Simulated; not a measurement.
**Ta2C: rattled cells**

This session takes Ta2C and sets out to see what random moves of the atoms cost.

Method: DFT PBEsol, scalar-relativistic, plane waves, PAW.

2 further runs of the same task are left out: 2 set aside as unsound or not needed. Runs told in other sessions of the task aren't counted.

## Step 1: The starting structure

It takes space group P-3m1 (No. 164, trigonal). Conventional cell: a = 3.095 Å, b = 3.095 Å, c = 4.921 Å, α = 90.00°, β = 90.00°, γ = 120.00°. Around Ta (site symmetry 3m) lie 3 C at 2.18 Å. C (site symmetry -3m) has 6 Ta at 2.18 Å in its first shell of neighbours.

Structure file:

```cif
data_structure
_symmetry_space_group_name_H-M 'P-3m1'
_symmetry_Int_Tables_number 164
_cell_length_a 3.0953
_cell_length_b 3.0953
_cell_length_c 4.9211
_cell_angle_alpha 90.000
_cell_angle_beta 90.000
_cell_angle_gamma 120.000
_cell_volume 40.83
loop_
_atom_site_label
_atom_site_type_symbol
_atom_site_symmetry_multiplicity
_atom_site_Wyckoff_symbol
_atom_site_fract_x
_atom_site_fract_y
_atom_site_fract_z
_atom_site_occupancy
Ta1 Ta 2 d 0.66667 0.33333 0.25288 1
C1 C 1 a 0.00000 0.00000 0.00000 1
```

It is built from the cell relaxed beforehand with the same method (13.61 Å³/atom).

## Step 2: The undisturbed cell

File input.yaml:

```yaml
crystal:
  lattice:
    - [-3.0953007044, 0.0, 4.9210802796]
    - [-3.0953007044, 0.0, -4.9210802796]
    - [3.0953007044, -5.3612180848, 0.0]
  atoms:
    - { symbol: Ta, position: [0.45977143, 0.2068952366, 0.1666666667] }
    - { symbol: Ta, position: [0.45977143, 0.2068952366, 0.6666666667] }
    - { symbol: Ta, position: [0.95977143, 0.7068952366, 0.1666666667] }
    - { symbol: Ta, position: [0.95977143, 0.7068952366, 0.6666666667] }
    - { symbol: Ta, position: [0.54022857, 0.7931047634, 0.3333333333] }
    - { symbol: Ta, position: [0.54022857, 0.7931047634, 0.8333333333] }
    - { symbol: Ta, position: [0.04022857, 0.2931047634, 0.3333333333] }
    - { symbol: Ta, position: [0.04022857, 0.2931047634, 0.8333333333] }
    - { symbol: C, position: [0.5, 0.5, 0.0] }
    - { symbol: C, position: [0.5, 0.5, 0.5] }
    - { symbol: C, position: [1.0, 1.0, 0.0] }
    - { symbol: C, position: [1.0, 1.0, 0.5] }
basis:
  ecutwfc: 420
kpoints:
  mp_grid: { grid: [10, 10, 10] }
hamiltonian:
  xc: pbesol
scf:
  occupations: { method: gaussian, width: 0.15 }
output:
  forces: true
  stress: true
  eigenvalues: true
  write_density: true
  write_potential: true
  elf: true
  volumetric_format: npy
```

Started as:

```bash
> dft run input.yaml --threads 2 --pin off --max-ram 5120MiB --backend cpu --events-out ev --progress --plain --runs-dir out
```

Output, shortened:

```text
Warning: RAYON_NUM_THREADS=2 ignored (pool sized by the plan → 2); use --threads N
[...]
Pseudopotentials: kind: paw
Pseudopotential: Ta, paw, valence charge 13, recommended cutoff 420 eV (normal), Ta.paw
Pseudopotential: C, paw, valence charge 4, recommended cutoff 420 eV (normal), C.paw
Functional definition: PBEsol
[...]
Crystal: 12 atoms, lattice volume = 163.327 Å³
Basis set: ecut = 420 eV, 3195 PW (Γ), exchange–correlation on 80×80×90 points (8 copies of the dense FFT grid, shifted against one another)
Bands: 72, of which v1, the nominal top of the filled ones, is band 60 counted from 1 (59 counted from 0)
Symmetry: 16 space group operations
Space group: P-3m1 (ITA 164), of the structure as read, at distance tolerance 5.5e-5 Å
k-points: 282 of 1000
[...]
SCF iter   1: F=—  HF=-79446.725934 eV  |F-HF|=—  |Δ(HF+E_count)|=         —  Δρ=5.58e-3  dr2=3.54e-2  ethr=1.77e-3  ⟨swp⟩=5.7  Hψ=77806  notcnv=0
[...]
SCF iter   6: F=-79446.714397 eV  HF=-79446.714397 eV  |F-HF|=3.30e-8  |Δ(HF+E_count)|=   3.89e-7  Δρ=5.98e-6  dr2=6.52e-8  ethr=8.33e-11  ⟨swp⟩=12.5  Hψ=148865  notcnv=0
[...]
SCF converged after 6 iterations
Free energy (F): -79446.714397 eV
[...]
E sigma→0 (E₀):  -79446.700076 eV
Entropy (-TS):   -0.028642 eV (-2.387 meV/atom)
Fermi energy:    18.576928 eV
[...]
--- Forces (eV/Å), atoms counted from 1 ---
  atom   1  Ta    -0.00000000     0.00018864    -0.00213182
  atom   2  Ta    -0.00000000     0.00018864    -0.00213182
  atom   3  Ta     0.00000000     0.00018864    -0.00213182
  atom   4  Ta     0.00000000     0.00018864    -0.00213182
  atom   5  Ta     0.00000000    -0.00018864     0.00213182
  atom   6  Ta     0.00000000    -0.00018864     0.00213182
  atom   7  Ta     0.00000000    -0.00018864     0.00213182
  atom   8  Ta     0.00000000    -0.00018864     0.00213182
[...]
--- Stress (GPa, compression-positive) ---
       -0.018084       0.000000       0.000000
        0.000000      -0.026199      -0.002120
        0.000000      -0.002120       0.070586
  P = ⅓ Tr σ = 0.0088 GPa (0.088 kbar)
--- Band table (eV; the first three rows and the last of 282) ---
[...]
```

It took 29 s on 2 threads of AMD EPYC 9R45 (Zen 5), shared host; peak memory 2.1 GiB.

Density in a lattice plane of the grid's cell (edges 5.81 and 6.19 Å, at 0.000 of the third edge), which holds C.

Ten even steps from ' ' (0.22 e/Å³) to '@' (1.73 e/Å³):
```
@@%%++::                  ..::::......--##@@
**==::..                  ..::::......::==**
::..                      ......      ..::::
                                            
                                            
                                            
::::::..      ......                      ..
****==::......::::..                  ..::==
@@@@##==......::::..                  ::++%%
@@@@##--..    ..              ..    ..--##@@
@@%%++::                  ..::::......==##@@
**==::..                  ..::::......::==**
::..                      ......      ..::::
                                            
                                            
                                            
::::::..      ......                      ..
****==::......::::..                  ..::==
@@@@##--......::::..                  ::++%%
@@@@##--..    ..              ..    ..--##@@
```
Columns run along the first of these edges and rows up along the second, over one cell in 22 and 20 even steps from the bottom left corner. Atoms in the plane (fractional): C at (0.00, 0.00), C at (0.00, 0.50).

ELF in the same plane.

Values, 12 rows by 12 columns:
```
0.65 0.74 0.44 0.30 0.45 0.58 0.32 0.18 0.24 0.17 0.60 0.74
0.60 0.37 0.24 0.45 0.71 0.68 0.32 0.17 0.17 0.21 0.44 0.61
0.26 0.23 0.25 0.39 0.44 0.40 0.38 0.40 0.45 0.39 0.25 0.23
0.58 0.60 0.44 0.21 0.17 0.17 0.32 0.68 0.71 0.45 0.25 0.37
0.69 0.74 0.60 0.17 0.24 0.18 0.32 0.58 0.45 0.30 0.44 0.75
0.02 0.62 0.60 0.17 0.18 0.24 0.38 0.24 0.18 0.17 0.60 0.62
0.69 0.75 0.44 0.30 0.45 0.58 0.32 0.18 0.24 0.17 0.60 0.74
0.58 0.37 0.25 0.45 0.71 0.68 0.32 0.17 0.17 0.21 0.44 0.60
0.26 0.23 0.25 0.39 0.45 0.40 0.38 0.40 0.44 0.39 0.25 0.23
0.60 0.61 0.44 0.21 0.17 0.17 0.32 0.68 0.71 0.45 0.24 0.37
0.65 0.74 0.60 0.17 0.24 0.18 0.32 0.58 0.45 0.30 0.44 0.74
0.00 0.61 0.61 0.17 0.17 0.23 0.38 0.23 0.17 0.17 0.61 0.61
```
Columns run along the first of these edges and rows up along the second, over one cell in 12 and 12 even steps from the bottom left corner. Atoms in the plane (fractional): C at (0.00, 0.00), C at (0.00, 0.50).

Both are smooth fields of the valence electrons: close to the nuclei they are not physical.

The highest ELF values outside the cores: 0.78 in the shell around C, 0.7 Å from C; 0.75 between the atoms, 1.8 Å from Ta.

The cell is repeated 4 times, 12 atoms in all. Reference values: F = -79446.7144 eV; pressure 0.01 GPa; largest force 0.002 eV/Å; gap on the mesh none (metal).

## Step 3: Next: rattled cells

All atoms are moved at random with no net shift, in some cells together with a random strain.

## Step 4: rms move = 0.067 Å

File input.yaml:

```yaml
crystal:
  lattice:
    - [-3.0953007044, 0.0, 4.9210802796]
    - [-3.0953007044, 0.0, -4.9210802796]
    - [3.0953007044, -5.3612180848, 0.0]
  atoms:
    - { symbol: Ta, position: [0.4558815776, 0.2131032131, 0.1666899439] }
    - { symbol: Ta, position: [0.4525810116, 0.1994909151, 0.6612102014] }
    - { symbol: Ta, position: [0.9649596089, 0.6989206119, 0.1594244091] }
    - { symbol: Ta, position: [0.9602864151, 0.7126889283, 0.6602155552] }
    - { symbol: Ta, position: [0.5457457642, 0.7915075262, 0.3431824058] }
    - { symbol: Ta, position: [0.5231231935, 0.7865284137, 0.8368911348] }
    - { symbol: Ta, position: [0.0428930019, 0.3093285141, 0.3413528308] }
    - { symbol: Ta, position: [0.0483377702, 0.2998955879, 0.827379972] }
    - { symbol: C, position: [0.4983034762, 0.5047399324, -0.0053239727] }
    - { symbol: C, position: [0.5016488481, 0.4931926167, 0.4966226313] }
    - { symbol: C, position: [0.9969991511, 0.9921018965, 0.0049095922] }
    - { symbol: C, position: [1.0092401817, 0.9985018442, 0.5074452962] }
basis:
  ecutwfc: 420
kpoints:
  mp_grid: { grid: [10, 10, 10] }
hamiltonian:
  xc: pbesol
scf:
  occupations: { method: gaussian, width: 0.15 }
output:
  forces: true
  stress: true
  eigenvalues: true
```

Started as:

```bash
> dft run input.yaml --threads 2 --pin off --max-ram 5120MiB --backend cpu --events-out ev --progress --plain --runs-dir out
```

Output, shortened:

```text
Warning: RAYON_NUM_THREADS=2 ignored (pool sized by the plan → 2); use --threads N
[...]
Pseudopotentials: kind: paw
Pseudopotential: Ta, paw, valence charge 13, recommended cutoff 420 eV (normal), Ta.paw
Pseudopotential: C, paw, valence charge 4, recommended cutoff 420 eV (normal), C.paw
Functional definition: PBEsol
[...]
Crystal: 12 atoms, lattice volume = 163.327 Å³
Basis set: ecut = 420 eV, 3195 PW (Γ), exchange–correlation on 80×80×90 points (8 copies of the dense FFT grid, shifted against one another)
Bands: 72, of which v1, the nominal top of the filled ones, is band 60 counted from 1 (59 counted from 0)
Symmetry: 1 space group operations
Space group: P1 (ITA 1), of the structure as read, at distance tolerance 5.5e-5 Å
k-points: 504 of 1000 (time reversal used)
[...]
SCF converged after 7 iterations
Free energy (F): -79446.113502 eV
[...]
E sigma→0 (E₀):  -79446.097406 eV
Entropy (-TS):   -0.032192 eV (-2.683 meV/atom)
Fermi energy:    18.589460 eV
[...]
--- Forces (eV/Å), atoms counted from 1 ---
  atom   1  Ta     0.18915266     0.57672432     0.73210379
  atom   2  Ta    -0.99754850    -0.44875796     0.44000246
  atom   3  Ta     0.20028153    -0.22358267    -1.17395741
  atom   4  Ta     1.27964292    -1.11356167     0.49294247
  atom   5  Ta    -0.68829317     0.71247119    -0.44002016
  atom   6  Ta    -2.15430726    -0.06121213     0.88417926
  atom   7  Ta     0.88054637     1.14566397     1.41044375
  atom   8  Ta     1.84828765    -0.94703916    -0.22609601
[...]
--- Stress (GPa, compression-positive) ---
        1.115663       0.060286       0.904589
        0.060286       0.749740      -1.629795
        0.904589      -1.629795       1.005978
  P = ⅓ Tr σ = 0.9571 GPa (9.571 kbar)
--- Band table (eV; the first three rows and the last of 504) ---
[...]
```

Wall time 62 s (2 threads of AMD EPYC 9R45 (Zen 5), shared host); peak memory 3.5 GiB.

[end of part 1 of 2]
